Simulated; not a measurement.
Geometry optimisation, DFT PBE, scalar-relativistic, plane waves, PAW.

The input (input.yaml):

```yaml
accuracy: low
crystal:
  lattice:
    - [-2.530544, 4.383031, 5.540501]
    - [5.061089, 0.0, 5.540501]
    - [5.061089, 8.766063, 0.0]
  atoms:
    - { symbol: Si, position: [0.5833333, 0.0833333, 0.9583333] }
    - { symbol: Si, position: [0.1666667, 0.1666667, 0.1666667] }
    - { symbol: Si, position: [0.75, 0.25, 0.125] }
    - { symbol: O, position: [0.1456859, 0.3543141, 0.2185288] }
    - { symbol: O, position: [0.7080384, 0.1252949, 0.0416667] }
    - { symbol: O, position: [0.1876475, 0.9790192, 0.3018621] }
    - { symbol: O, position: [0.3543141, 0.1456859, 0.0314712] }
    - { symbol: O, position: [0.1252949, 0.7080384, 0.0416667] }
    - { symbol: O, position: [0.9790192, 0.1876475, 0.1148045] }
    - { symbol: Si, position: [0.5833333, 0.0833333, 0.4583333] }
    - { symbol: Si, position: [0.1666667, 0.1666667, 0.6666667] }
    - { symbol: Si, position: [0.75, 0.25, 0.625] }
    - { symbol: O, position: [0.1456859, 0.3543141, 0.7185288] }
    - { symbol: O, position: [0.7080384, 0.1252949, 0.5416667] }
    - { symbol: O, position: [0.1876475, 0.9790192, 0.8018621] }
    - { symbol: O, position: [0.3543141, 0.1456859, 0.5314712] }
    - { symbol: O, position: [0.1252949, 0.7080384, 0.5416667] }
    - { symbol: O, position: [0.9790192, 0.1876475, 0.6148045] }
    - { symbol: Si, position: [0.0833333, 0.5833333, 0.2083333] }
    - { symbol: Si, position: [0.6666667, 0.6666667, 0.4166667] }
    - { symbol: Si, position: [0.25, 0.75, 0.375] }
    - { symbol: O, position: [0.6456859, 0.8543141, 0.4685288] }
    - { symbol: O, position: [0.2080384, 0.6252949, 0.2916667] }
    - { symbol: O, position: [0.6876475, 0.4790192, 0.5518621] }
    - { symbol: O, position: [0.8543141, 0.6456859, 0.2814712] }
    - { symbol: O, position: [0.6252949, 0.2080384, 0.2916667] }
    - { symbol: O, position: [0.4790192, 0.6876475, 0.3648045] }
    - { symbol: Si, position: [0.0833333, 0.5833333, 0.7083333] }
    - { symbol: Si, position: [0.6666667, 0.6666667, 0.9166667] }
    - { symbol: Si, position: [0.25, 0.75, 0.875] }
    - { symbol: O, position: [0.6456859, 0.8543141, 0.9685288] }
    - { symbol: O, position: [0.2080384, 0.6252949, 0.7916667] }
    - { symbol: O, position: [0.6876475, 0.4790192, 0.0518621] }
    - { symbol: O, position: [0.8543141, 0.6456859, 0.7814712] }
    - { symbol: O, position: [0.6252949, 0.2080384, 0.7916667] }
    - { symbol: O, position: [0.4790192, 0.6876475, 0.8648045] }
    - { symbol: Ga, position: [0.3283797, 0.8346596, 0.5847861], spin: 1.0 }
magnetization:
  spin_polarized: true
basis:
  ecutwfc: 420.0
kpoints:
  mp_grid: { grid: [1, 1, 1] }
hamiltonian:
  xc: pbe
  pseudopotentials: { kind: paw, paw: { folder: soft_1 } }
scf:
  occupations: { method: fermi_dirac, width: 0.02 }
  lower_state_search: "off"
relax:
  f_tol: 0.08
  max_steps: 25
  adjacent_minimum: "off"
```

Run as:

```bash
$ dft run input.yaml --threads 2 --pin off --max-ram 5120MiB --backend cpu --events-out ev --progress --plain --runs-dir out
```

Q: Where does it end, and by what steps?

A: It converged. The threshold is loose, so the end isn't yet a minimum. Limits of this set-up: coarse k mesh, a small cell, in which the defect meets its images, low accuracy level. After 24 steps the energy has fallen by 3.017 eV; Ga37 moved furthest, 1.56 Å.

```tsv
step	energy less start (eV)	largest force component (eV/Å)	accepted
0	0.0000	2.140	yes
1	-0.6242	1.182	yes
2	-1.3167	1.129	yes
3	-1.7186	0.603	yes
4	-1.8182	0.918	yes
5	-1.9302	0.514	yes
6	-2.0870	0.477	yes
7	-2.1724	0.518	yes
8	-2.1634	0.783	no
9	-2.2486	0.188	yes
10	-2.3025	0.241	yes
11	-2.3577	0.285	yes
12	-2.4070	0.251	yes
13	-2.4371	0.381	yes
14	-2.5019	0.406	yes
15	-2.6207	0.706	yes
16	-2.7046	0.493	yes
17	-2.8421	0.270	yes
18	-2.8682	0.349	yes
19	-2.9093	0.560	yes
20	-2.9759	0.117	yes
21	-2.9726	0.268	no
22	-3.0064	0.094	yes
23	-3.0000	0.302	no
24	-3.0167	0.067	yes
```

```xyz
37
Lattice="-2.5305 4.3830 5.5405 5.0611 0.0000 5.5405 5.0611 8.7661 0.0000" Properties=species:S:1:pos:R:3
Si 3.816 10.986 3.649
Si 1.068 2.003 1.595
Si 0.150 4.369 5.482
O 2.326 2.634 2.442
O -0.633 3.568 4.311
O 5.637 2.984 5.921
O -0.190 1.677 2.548
O 3.166 1.011 4.404
O -0.954 5.010 6.475
Si 1.244 6.863 3.891
Si 3.897 6.793 1.867
Si 2.702 8.858 5.695
O 5.045 7.338 2.925
O 1.409 8.206 4.864
O 8.895 8.069 6.338
O 2.609 6.755 3.019
O 5.744 5.247 4.474
O 2.213 9.743 6.974
Si 3.530 2.315 3.508
Si 3.779 6.526 7.423
Si 4.782 4.295 5.410
O 4.991 6.935 8.450
O 3.641 3.663 4.425
O 3.645 7.663 6.267
O 2.383 6.384 8.248
O 1.080 5.543 4.838
O 4.070 5.115 6.637
Si 6.243 6.622 3.715
Si 6.308 10.929 7.435
Si 7.658 8.781 5.558
O 7.464 11.359 8.492
O 6.721 7.637 4.890
O 1.076 3.372 6.363
O 4.945 10.617 8.262
O 3.607 9.794 4.728
O 6.743 9.589 6.631
Ga 7.131 5.230 6.667
```

The run took 2.6 min on 2 threads of Arm Neoverse V1, with other jobs on the host, peak memory 0.74 GiB.
